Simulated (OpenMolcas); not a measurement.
# Fe²⁺ among point charges: CASSCF and CASPT2 levels and susceptibility, part 2 of 2

Aim: the splitting of the states of Fe²⁺ in the field of 4 point charges, its lowest levels with spin-orbit coupling and its magnetic susceptibility.

OpenMolcas 26.06; ANO-RCC-VDZP, DKH2, active space 6 electrons in 5 orbitals (3d), orbitals: per spin and parity. Surroundings: 4 point charges of -2.5 e arranged as a square (D4h), 2.33 Å from the ion. The steps go on from the part before.

**7. CASPT2: IPEA 0.25, imaginary shift 0.1 (closed shells correlated: 3s 3p)**

a.inp

```
>>> COPY JOB001 $Project.JobIph
&CASPT2
Multistate=5 1 2 3 4 5
NoMult
Frozen=2 3
IPEA=0.25
Imaginary=0.1
MaxIter=60
WThr=0.0 0.3 0.05
PrWF=0.5
NoMix
>>> COPY JOB002 $Project.JobIph
&CASPT2
Multistate=45 1 2 3 4 5 6 7 8 9 10 11 12 13 14 15 16 17 18 19 20 21 22
23 24 25 26 27 28 29 30 31 32 33 34 35 36 37 38 39 40 41 42 43 44 45
NoMult
Frozen=2 3
IPEA=0.25
Imaginary=0.1
MaxIter=60
WThr=0.0 0.3 0.05
PrWF=0.5
NoMix
>>> COPY JOB003 $Project.JobIph
&CASPT2
Multistate=50 1 2 3 4 5 6 7 8 9 10 11 12 13 14 15 16 17 18 19 20 21 22
23 24 25 26 27 28 29 30 31 32 33 34 35 36 37 38 39 40 41 42 43 44 45 46
47 48 49 50
NoMult
Frozen=2 3
IPEA=0.25
Imaginary=0.1
MaxIter=60
WThr=0.0 0.3 0.05
PrWF=0.5
NoMix
```

On the command line:

```
$ OMP_NUM_THREADS=1 MOLCAS_MEM=1689 MOLCAS_PROJECT=a pymolcas a.inp > a.log
```

Output, cut to the lines that bear on the results:

```text
[...]
      Active orbitals                            5   0
[...]
      E2 (Variational):          -0.3491892772
      Total energy:           -1275.4646946278
[...]
::    CASPT2 Root  1     Total energy:  -1275.46469463
::    CASPT2 Root  2     Total energy:  -1275.43348200
[...]
::    CASPT2 Root 27     Total energy:  -1275.25704768
::    CASPT2 Root 28     Total energy:  -1275.24930600
::    CASPT2 Root 29     Total energy:  -1275.24930600
::    CASPT2 Root 30     Total energy:  -1275.21348640
```

This run took 8.5 s in all on 1 thread of Arm Neoverse V1, shared host.

SS-CASPT2: lowest energy less the reference's lowest, -0.3492 hartree; reference weights 0.924 to 0.941.

Spin-free states, with their symmetry labels:

| state | degeneracy | E (cm-1) | free-ion L (%) |
| --- | --- | --- | --- |
| 5A1 | 1 | 0 | D (100) |
| 5E | 2 | 6850 | D (100) |
| 5B2 | 1 | 16104 | D (100) |
| 5B1 | 1 | 20534 | D (100) |
| 3E | 2 | 21955 | H (62) |
| 3A2 | 1 | 22256 | H (61) |
| 3A1 | 1 | 23404 | H (76) |
| 3B2 | 1 | 25026 | F (60) |
| 3B2 | 1 | 25083 | H (51) |
| 3E | 2 | 25467 | H (66) |
| 3B1 | 1 | 25580 | H (67) |
| 3B1 | 1 | 26157 | F (58) |
| 3A2 | 1 | 26424 | F (36) |
| 3E | 2 | 26444 | H (40) |
| 3A1 | 1 | 28718 | G (79) |
| 3E | 2 | 28835 | H (62) |
| 3E | 2 | 29019 | P (50) |
| 1B1 | 1 | 31110 | I (95) |
| 1B2 | 1 | 31126 | I (97) |
| 3A2 | 1 | 31417 | H (76) |
| 3E | 2 | 32205 | F (57) |
| 1A1 | 1 | 33061 | G (70) |
| 3A2 | 1 | 33954 | F (51) |
| 1E | 2 | 34249 | G (52) |

With spin-orbit coupling:

```json
{"E (cm-1)": "0", "Degeneracy": "1", "Label": "A1", "2S+1": "5", "g": ""}
{"E (cm-1)": "7", "Degeneracy": "2", "Label": "E", "2S+1": "5", "g": "0.00 0.00 4.00"}
{"E (cm-1)": "29", "Degeneracy": "2", "Label": "", "2S+1": "5", "g": "0.00 0.00 8.01"}
{"E (cm-1)": "6660", "Degeneracy": "2", "Label": "E", "2S+1": "5", "g": "0.00 0.00 10.01"}
{"E (cm-1)": "6770", "Degeneracy": "1", "Label": "B2", "2S+1": "5", "g": ""}
{"E (cm-1)": "6770", "Degeneracy": "1", "Label": "B1", "2S+1": "5", "g": ""}
{"E (cm-1)": "6880", "Degeneracy": "2", "Label": "E", "2S+1": "5", "g": "0.00 0.00 2.01"}
{"E (cm-1)": "6990", "Degeneracy": "1", "Label": "A2", "2S+1": "5", "g": ""}
{"E (cm-1)": "7000", "Degeneracy": "1", "Label": "A1", "2S+1": "5", "g": ""}
{"E (cm-1)": "7110", "Degeneracy": "2", "Label": "E", "2S+1": "5", "g": "0.00 0.00 6.00"}
{"E (cm-1)": "16070", "Degeneracy": "1", "Label": "A1", "2S+1": "5", "g": ""}
{"E (cm-1)": "16070", "Degeneracy": "1", "Label": "A2", "2S+1": "5", "g": ""}
{"E (cm-1)": "16120", "Degeneracy": "2", "Label": "E", "2S+1": "5", "g": "0.00 0.00 4.41"}
{"E (cm-1)": "16140", "Degeneracy": "1", "Label": "B2", "2S+1": "5", "g": ""}
{"E (cm-1)": "20560", "Degeneracy": "1", "Label": "B1", "2S+1": "5", "g": ""}
{"E (cm-1)": "20570", "Degeneracy": "2", "Label": "E", "2S+1": "5", "g": "0.00 0.00 3.59"}
{"E (cm-1)": "20590", "Degeneracy": "1", "Label": "A1", "2S+1": "5", "g": ""}
{"E (cm-1)": "20590", "Degeneracy": "1", "Label": "A2", "2S+1": "5", "g": ""}
{"E (cm-1)": "21810", "Degeneracy": "1", "Label": "B1", "2S+1": "3", "g": ""}
{"E (cm-1)": "21820", "Degeneracy": "2", "Label": "E", "2S+1": "3", "g": "0.00 0.00 3.78"}
{"E (cm-1)": "21830", "Degeneracy": "1", "Label": "A1", "2S+1": "3", "g": ""}
{"E (cm-1)": "21880", "Degeneracy": "1", "Label": "B2", "2S+1": "3", "g": ""}
{"E (cm-1)": "22040", "Degeneracy": "1", "Label": "A2", "2S+1": "3", "g": ""}
{"E (cm-1)": "22370", "Degeneracy": "2", "Label": "E", "2S+1": "3", "g": "0.00 0.00 2.99"}
```

Powder χT (cm³ K/mol): 1.22 at 2 K, 2.35 at 5 K, 2.84 at 10 K, 3.08 at 20 K, 3.18 at 50 K, 3.20 at 100 K, 3.21 at 150 K, 3.21 at 200 K, 3.22 at 250 K, 3.23 at 300 K.

**8. The methods side by side**

A. CASSCF
B. SS-CASPT2, IPEA 0.25, imaginary shift 0.1 (closed shells correlated: 3s 3p)

| method | ground state | first state of that spin (cm-1) | first gap with spin-orbit (cm-1) | χT at 300 K |
| --- | --- | --- | --- | --- |
| A | 5A1 | 5E 5164 | 8.4 | 3.30 |
| B | 5A1 | 5E 6850 | 7.4 | 3.23 |

**9. What came out**

What follows sums up all 2 parts.

```
                                            quantity                                                                        value
                                              method  SS-CASPT2, IPEA 0.25, imaginary shift 0.1 (closed shells correlated: 3s 3p)
                              spin-free ground state                                              5A1, 1-fold in its orbital part
first state of the same spin within the active space                                                              5E at 6850 cm⁻¹
                                        lowest level                                                                    1-fold A1
                                          next level                                                                     7.4 cm⁻¹
                                         χT at 300 K                                                               3.23 cm³ K/mol
                           effective moment at 300 K                                                                      5.08 μB
```

Cost by method:

| method | time of its own steps | time with the reference |
| --- | --- | --- |
| A. CASSCF | 23 s | 23 s |
| B. SS-CASPT2, IPEA 0.25, imaginary shift 0.1, +3s 3p | 8.5 s | 32 s |

Times are of one thread on a shared host.

The spin-free ground state (5A1) comes to 100 % from free-ion D terms and keeps the highest spin of the shell. χT at 300 K is 3.23, against 3.01 cm³ K/mol for the spin alone; near agreement at one temperature doesn't show that the orbital moment is quenched. An active space of the d shell alone favours high spin; real ions in strong fields can be low spin. The field of point charges can differ much from that of real complexes. With metal d orbitals alone active, the gaps between spin states are rough; where two lie within a few thousand cm-1, their order is open. Point charges carry no covalency, so the field is a model and not that of real ligands.
